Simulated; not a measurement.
# InPt (R-3m): further runs

Runs on InPt. Level: LDA. Tasks: single point, equation of state.

All numbers are computed with an electronic-structure code; they aren't measurements. Logs are shortened: lines on timing, memory, paths and dates and some standing lists are left out, and cuts for length are marked.

## (1) Starting point

The structure is trigonal, space group R-3m (No. 166). The conventional cell has a = 3.165 Å, b = 3.165 Å, c = 12.986 Å, α = 90.00°, β = 90.00°, γ = 120.00°. Around Pt (site symmetry -3m) lie 6 In at 2.83 Å and 6 Pt at 3.16 Å. In (site symmetry -3m) has 6 Pt at 2.83 Å and 6 In at 3.16 Å as nearest neighbours.

The cell comes from a database or a generator and needn't be the stable form of this composition.

## (2) Single point, LDA, 17.65 Å³/atom (volume scaled by 0.94)

Contents of input.yaml:

```yaml
crystal:
  lattice:
    - [1.5501392409, 0.894973308, 4.2402701784]
    - [-1.5501392409, 0.894973308, 4.2402701784]
    - [0.0, -1.789946616, 4.2402701784]
  atoms:
    - { symbol: Pt, position: [0.0, 0.0, 0.0] }
    - { symbol: In, position: [0.5, 0.5, 0.5] }
kpoints:
  mp_grid: { grid: [10, 10, 10] }
scf:
  occupations: { method: fermi_dirac, width: 0.05 }
hamiltonian:
  xc: lda
  pseudopotentials: { kind: all_electron, lapw: { basis_error: 0.001 } }
output:
  forces: true
  stress: true
  eigenvalues: true
```

Potentials or basis: all-electron LAPW, scalar-relativistic.

Run with:

```
$ dft run input.yaml --threads 1 --pin off --max-ram 3072MiB --backend cpu --events-out ev --progress --plain --runs-dir out
```

The program printed:

```text
Warning: RAYON_NUM_THREADS=1 ignored (pool sized by the plan → 1); use --threads N
LAPW: plane waves up to 8.373 Å⁻¹, error target 1.0e-3 eV per atom; small_component_spin mean_spin; In in spheres of 1.382 Å, 21 of its electrons in bands, Dirac shells []; Pt in spheres of 1.393 Å, 42 of its electrons in bands, Dirac shells [] (how accurate: hamiltonian.pseudopotentials.lapw.basis_error, Limitations)
Engine: dft, aarch64-unknown-linux-gnu
Pseudopotentials: kind: all_electron
Pseudopotential: Pt, LAPW, valence charge 42, lapw/all_electron/scalar/gaussian/Pt, Koelling and Harmon's equation, gaussian nucleus
Pseudopotential: In, LAPW, valence charge 21, lapw/all_electron/scalar/gaussian/In, Koelling and Harmon's equation, gaussian nucleus
Functional definition: SPW92
  exchange = slater_x
  correlation = pw_c
Crystal: 2 atoms, lattice volume = 35.296 Å³
Basis set: ecut = 267.1327652112941 eV, 347 PW (Γ), FFT grids on a1−a3, a2−a3, a3, exchange–correlation at level 2
Bands: 38, of which v1, the nominal top of the filled ones, is band 32 counted from 1 (31 counted from 0)
Symmetry: 12 space group operations
Space group: R-3m (ITA 166), of the structure as read, at distance tolerance 3.3e-5 Å
k-points: 116 of 1000
Non-local potential: Pt, projectors of the file, none
Non-local potential: In, projectors of the file, none
Initial density: superposition of atomic densities (chi_scale 0.1, normalization cell, long waves kept (reshape's long-wave potential 0.00 eV rms))
Initial wavefunctions: plane waves of lowest kinetic energy (no species holds an atomic orbital)
Functional: x = slater, c = lda
iter 1 solved again at ethr=2.17e-4 eV; its pass at ethr=1.00e-1 eV (dr2=1.37e-1 eV) is discarded
SCF iter   1: F=—  HF=-660585.846300 eV  |F-HF|=—  |Δ(HF+E_count)|=         —  Δρ=2.47e-2  dr2=1.37e-1  ethr=2.17e-4  ⟨swp⟩=2.8  Hψ=28586  notcnv=0
preconditioner: auto → Kerker (q_TF=auto, 3.005 Å⁻¹)  [metal: Δε(μ)=0.029 eV  Ē_g=16.038 eV  σ=0.050 eV  W_gap=0.15  n_scr=16 (ndim 8)  ℏωp=30.0 eV  f_vac=0.000  D(μ)=0.64/eV (n_scr^D=2)]
SCF iter   2: F=—  HF=-660585.616688 eV  |F-HF|=—  |Δ(HF+E_count)|=   2.30e-1  Δρ=1.54e-2  dr2=2.24e-1  ethr=2.17e-4  ⟨swp⟩=2.1  Hψ=13466  notcnv=0
SCF iter   3: F=—  HF=-660585.517842 eV  |F-HF|=—  |Δ(HF+E_count)|=   9.88e-2  Δρ=1.00e-2  dr2=5.20e-2  ethr=2.17e-4  ⟨swp⟩=2.0  Hψ=13375  notcnv=0
SCF iter   4: F=—  HF=-660585.503141 eV  |F-HF|=—  |Δ(HF+E_count)|=         —  Δρ=5.28e-3  dr2=2.29e-2  ethr=8.26e-5  ⟨swp⟩=2.0  Hψ=12772  notcnv=0
the basis was enlarged: its passes take 303.8 KiB over the memory plan, 1 of 1 planned eigensolver slots
SCF iter   5: F=—  HF=-660585.497943 eV  |F-HF|=—  |Δ(HF+E_count)|=   5.20e-3  Δρ=2.13e-3  dr2=3.54e-3  ethr=3.63e-5  ⟨swp⟩=2.0  Hψ=12610  notcnv=0
iter 6 solved again at ethr=3.69e-7 eV; its pass at ethr=5.62e-6 eV (dr2=2.33e-4 eV) is discarded
SCF iter   6: F=—  HF=-660585.497645 eV  |F-HF|=—  |Δ(HF+E_count)|=   2.98e-4  Δρ=5.02e-4  dr2=2.33e-4  ethr=3.69e-7  ⟨swp⟩=2.0  Hψ=21759  notcnv=0
SCF iter   7: F=—  HF=-660585.497170 eV  |F-HF|=—  |Δ(HF+E_count)|=   4.75e-4  Δρ=4.01e-4  dr2=7.52e-5  ethr=3.69e-7  ⟨swp⟩=2.0  Hψ=12728  notcnv=0
SCF iter   8: F=—  HF=-660585.497160 eV  |F-HF|=—  |Δ(HF+E_count)|=   9.75e-6  Δρ=1.39e-4  dr2=1.27e-5  ethr=1.19e-7  ⟨swp⟩=2.0  Hψ=12728  notcnv=0
SCF iter   9: F=—  HF=-660585.497156 eV  |F-HF|=—  |Δ(HF+E_count)|=   3.59e-6  Δρ=3.27e-5  dr2=4.61e-7  ethr=2.01e-8  ⟨swp⟩=2.0  Hψ=12728  notcnv=0
SCF iter  10: F=-660585.497156 eV  HF=-660585.497156 eV  |F-HF|=1.30e-8  |Δ(HF+E_count)|=   7.61e-8  Δρ=1.01e-5  dr2=2.95e-8  ethr=7.32e-10  ⟨swp⟩=2.0  Hψ=12728  notcnv=0
SCF 1 converged in 10 iterations: F = -660585.497156 eV  dr2 = 2.95e-8
SCF converged after 10 iterations
Free energy (F): -660585.497156 eV
Harris-Foulkes:  -660585.497156 eV  (|F-HF|=1.30e-8)
Internal energy: -660585.490749 eV  (E = F + TS)
E sigma→0 (E₀):  -660585.493953 eV
Entropy (-TS):   -0.006407 eV (-3.204 meV/atom)
Fermi energy:    22.471509 eV
--- Per-component energies (eV) ---
  E_band       = -3929.822496
  E_kinetic    = 736209.186750
  E_xc         = -13626.567541
  E_electrostatic = -1383168.109959  (all electrons and nuclei)
  E_smearing   = -0.006407  (= −TS)
  E_closure    = 0.000000  (closes the sum)
  E_atoms      = -660574.180575  (free atoms, spherical and without spin; not in F)
  Σ components = -660585.497156   (vs F -660585.497156, Δ=0.00e0)
  Basis errors (estimates in eV, not in F): energy 3.0e-4 per atom: plane waves 2.6e-4 (1.4e-4 summed), levels above the bands 4.9e-96, relativity 8.2e-9, radial functions 3.7e-5, core shells 2.0e-7; eigenvalues (radial functions only) 3.3e-6; not estimated: angular momenta, meshes, grids; target (lapw.basis_error) 1.0e-3; muffin-tin radii In 1.382 Å, Pt 1.393 Å
--- Forces (eV/Å), atoms counted from 1 ---
  atom   1  Pt    -0.00000000     0.00000000    -0.00000000
  atom   2  In    -0.00000000     0.00000000     0.00000000
  max |Σ_I F_I| component: 5.26e-31 eV/Å
--- Stress (GPa, compression-positive) ---
       -2.724351       0.000000       0.000000
        0.000000      -2.724351       0.000000
        0.000000       0.000000      -1.412677
  P = ⅓ Tr σ = -2.2871 GPa (-22.871 kbar)
--- Band table (eV; the first three rows and the last of 116) ---
  k-point 0: bands = ["-280.3431", "-280.3005", "-280.3005", "-280.2144", "-280.2144", "-92.6651", "-75.9268", "-51.2861", "-51.2861", "-51.2148", "-44.5542", "-44.5331", "-44.5331", "-44.4805", "-44.4805", "-44.4174", "-44.4162", "-30.2083", "-29.9680", "-29.9680", "7.5943", "7.6806", "7.6806", "8.0146", "8.0146", "11.4163", "17.5186", "19.4026", "19.4026", "20.3647", "20.3647", "21.0111", "25.7671", "33.1721", "33.1721", "33.8087", "35.2615", "37.9782"]
  k-point 1: bands = ["-280.3431", "-280.3005", "-280.3005", "-280.2144", "-280.2144", "-92.6650", "-75.9265", "-51.2878", "-51.2866", "-51.2147", "-44.5542", "-44.5332", "-44.5332", "-44.4805", "-44.4804", "-44.4174", "-44.4162", "-30.2073", "-29.9779", "-29.9706", "7.6227", "7.6781", "7.7302", "7.9840", "8.0118", "11.6666", "17.6663", "19.2210", "19.5636", "19.6043", "20.2731", "21.9736", "25.8701", "31.5882", "32.8975", "33.7766", "35.2480", "36.8263"]
  k-point 2: bands = ["-280.3431", "-280.3005", "-280.3005", "-280.2144", "-280.2144", "-92.6647", "-75.9255", "-51.2922", "-51.2878", "-51.2142", "-44.5541", "-44.5332", "-44.5332", "-44.4804", "-44.4804", "-44.4176", "-44.4161", "-30.2046", "-30.0036", "-29.9772", "7.5856", "7.7788", "7.8607", "7.9049", "8.0066", "12.4117", "17.9159", "18.7366", "19.1033", "19.9818", "20.0667", "23.0289", "26.3991", "28.7282", "32.2787", "33.5157", "34.0154", "36.2556"]
  k-point 115: bands = ["-280.3431", "-280.3005", "-280.3005", "-280.2144", "-280.2144", "-92.6651", "-75.9268", "-51.2861", "-51.2861", "-51.2146", "-44.5542", "-44.5331", "-44.5331", "-44.4805", "-44.4805", "-44.4174", "-44.4163", "-30.2103", "-29.9682", "-29.9682", "7.6431", "7.7040", "7.7040", "8.0595", "8.0595", "13.5148", "14.6218", "18.6003", "19.1999", "19.1999", "20.1495", "20.1495", "33.7461", "34.3683", "35.2345", "35.2345", "35.3593", "36.2000"]
```

Run time: 49 s. Hardware: 1 thread of Arm Neoverse V2, shared host; peak memory 0.56 GiB.

What came out:

```yaml
Free_energy: -660585.4972 eV
Pressure: -2.3 GPa
Band_gap_on_the_k_mesh: none (metal or under the smearing width)
```

## (3) Single point, LDA, 18.02 Å³/atom (volume scaled by 0.96)

input.yaml: that of step 2 with these lines changed.

```diff
@@ -2,5 +2,5 @@
   lattice:
-    - [1.5501392409, 0.894973308, 4.2402701784]
-    - [-1.5501392409, 0.894973308, 4.2402701784]
-    - [0.0, -1.789946616, 4.2402701784]
+    - [1.5610560741, 0.9012761446, 4.2701322199]
+    - [-1.5610560741, 0.9012761446, 4.2701322199]
+    - [0.0, -1.8025522892, 4.2701322199]
   atoms:
```

Potentials or basis: all-electron LAPW, scalar-relativistic.

Run with:

```
$ dft run input.yaml --threads 1 --pin off --max-ram 3072MiB --backend cpu --events-out ev --progress --plain --runs-dir out
```

Wall time 49 s (1 thread of Arm Neoverse V2, shared host); peak memory 0.56 GiB.

Results (log left out):

```yaml
Free_energy: -660585.4790 eV
Pressure: -5.4 GPa
Band_gap_on_the_k_mesh: none (metal or under the smearing width)
```

## (4) Single point, LDA, 18.40 Å³/atom (volume scaled by 0.98)

input.yaml: that of step 3 with these lines changed.

```diff
@@ -2,5 +2,5 @@
   lattice:
-    - [1.5610560741, 0.9012761446, 4.2701322199]
-    - [-1.5610560741, 0.9012761446, 4.2701322199]
-    - [0.0, -1.8025522892, 4.2701322199]
+    - [1.5718223183, 0.9074920385, 4.2995823382]
+    - [-1.5718223183, 0.9074920385, 4.2995823382]
+    - [0.0, -1.8149840772, 4.2995823382]
   atoms:
```

Run with:

```
$ dft run input.yaml --threads 1 --pin off --max-ram 3072MiB --backend cpu --events-out ev --progress --plain --runs-dir out
```

Wall time 49 s (1 thread of Arm Neoverse V2, shared host); peak memory 0.56 GiB.

It converged, with:

```yaml
Free_energy: -660585.4473 eV
Pressure: -8.1 GPa
Band_gap_on_the_k_mesh: none (metal or under the smearing width)
```

## (5) Single point, LDA, 18.77 Å³/atom

input.yaml: that of step 4 with these lines changed.

```diff
@@ -2,5 +2,5 @@
   lattice:
-    - [1.5718223183, 0.9074920385, 4.2995823382]
-    - [-1.5718223183, 0.9074920385, 4.2995823382]
-    - [0.0, -1.8149840772, 4.2995823382]
+    - [1.5824430615, 0.9136239275, 4.3286344515]
+    - [-1.5824430615, 0.9136239275, 4.3286344515]
+    - [0.0, -1.8272478551, 4.3286344515]
   atoms:
```

Run with:

```
$ dft run input.yaml --threads 1 --pin off --max-ram 3072MiB --backend cpu --events-out ev --progress --plain --runs-dir out
```

Wall time 49 s (1 thread of Arm Neoverse V2, shared host); peak memory 0.56 GiB.

Results (log left out):

```
Free energy            : -660585.4038 eV
Pressure               : -10.4 GPa
Band gap on the k mesh : none (metal or under the smearing width)
```

## (6) Single point, LDA, 19.15 Å³/atom (volume scaled by 1.02)

input.yaml: that of step 5 with these lines changed.

```diff
@@ -2,5 +2,5 @@
   lattice:
-    - [1.5824430615, 0.9136239275, 4.3286344515]
-    - [-1.5824430615, 0.9136239275, 4.3286344515]
-    - [0.0, -1.8272478551, 4.3286344515]
+    - [1.5929231223, 0.9196745934, 4.3573017403]
+    - [-1.5929231223, 0.9196745934, 4.3573017403]
+    - [0.0, -1.8393491869, 4.3573017403]
   atoms:
```

Potentials or basis: all-electron LAPW, scalar-relativistic.

Run with:

```
$ dft run input.yaml --threads 1 --pin off --max-ram 3072MiB --backend cpu --events-out ev --progress --plain --runs-dir out
```

Wall time 48 s (1 thread of Arm Neoverse V2, shared host); peak memory 0.56 GiB.

It converged, with:

```
Free energy            : -660585.3501 eV
Pressure               : -12.4 GPa
Band gap on the k mesh : none (metal or under the smearing width)
```

## (7) Single point, LDA, 19.53 Å³/atom (volume scaled by 1.04)

input.yaml: that of step 6 with these lines changed.

```diff
@@ -2,5 +2,5 @@
   lattice:
-    - [1.5929231223, 0.9196745934, 4.3573017403]
-    - [-1.5929231223, 0.9196745934, 4.3573017403]
-    - [0.0, -1.8393491869, 4.3573017403]
+    - [1.6032670688, 0.9256466737, 4.3855967002]
+    - [-1.6032670688, 0.9256466737, 4.3855967002]
+    - [0.0, -1.8512933475, 4.3855967002]
   atoms:
```

Run with:

```
$ dft run input.yaml --threads 1 --pin off --max-ram 3072MiB --backend cpu --events-out ev --progress --plain --runs-dir out
```

Wall time 51 s (1 thread of Arm Neoverse V2, shared host); peak memory 0.56 GiB.

It converged, with:

```
Free energy            : -660585.2875 eV
Pressure               : -14.2 GPa
Band gap on the k mesh : none (metal or under the smearing width)
```

## (8) Single point, LDA, 19.90 Å³/atom (volume scaled by 1.06)

input.yaml: that of step 7 with these lines changed.

```diff
@@ -2,5 +2,5 @@
   lattice:
-    - [1.6032670688, 0.9256466737, 4.3855967002]
-    - [-1.6032670688, 0.9256466737, 4.3855967002]
-    - [0.0, -1.8512933475, 4.3855967002]
+    - [1.6134792363, 0.9315426714, 4.4135311903]
+    - [-1.6134792363, 0.9315426714, 4.4135311903]
+    - [0.0, -1.8630853428, 4.4135311903]
   atoms:
```

Run with:

```
$ dft run input.yaml --threads 1 --pin off --max-ram 3072MiB --backend cpu --events-out ev --progress --plain --runs-dir out
```

Run time: 50 s. Hardware: 1 thread of Arm Neoverse V2, shared host; peak memory 0.56 GiB.

Results (log left out):

| Quantity | Value |
| --- | --- |
| Free energy | -660585.2173 eV |
| Pressure | -15.7 GPa |
| Band gap on the k mesh | none (metal or under the smearing width) |

## (9) Equation of state, LDA

Potentials or basis: all-electron LAPW, scalar-relativistic.

This step only gathers the single runs of the series.

What came out:

- Equilibrium volume: 17.40 Å³/atom (rough: see the caveat)
- Bulk modulus at fixed shape and positions: 169 GPa (rough)

Energy against volume, from the lowest point:
| volume (Å³/atom) | energy (meV/atom) |
| --- | --- |
| 17.648 | 0.00 |
| 18.023 | 9.08 |
| 18.399 | 24.94 |
| 18.774 | 46.69 |
| 19.150 | 73.55 |
| 19.525 | 104.83 |
| 19.901 | 139.92 |

Caveat: the minimum lies near or beyond the end of the volumes run; the cell was scaled at fixed shape and fractional positions, which overstates the stiffness of a crystal with free parameters, most of all of layers and chains. Spin-orbit coupling is left out, which matters for the levels of Pt.
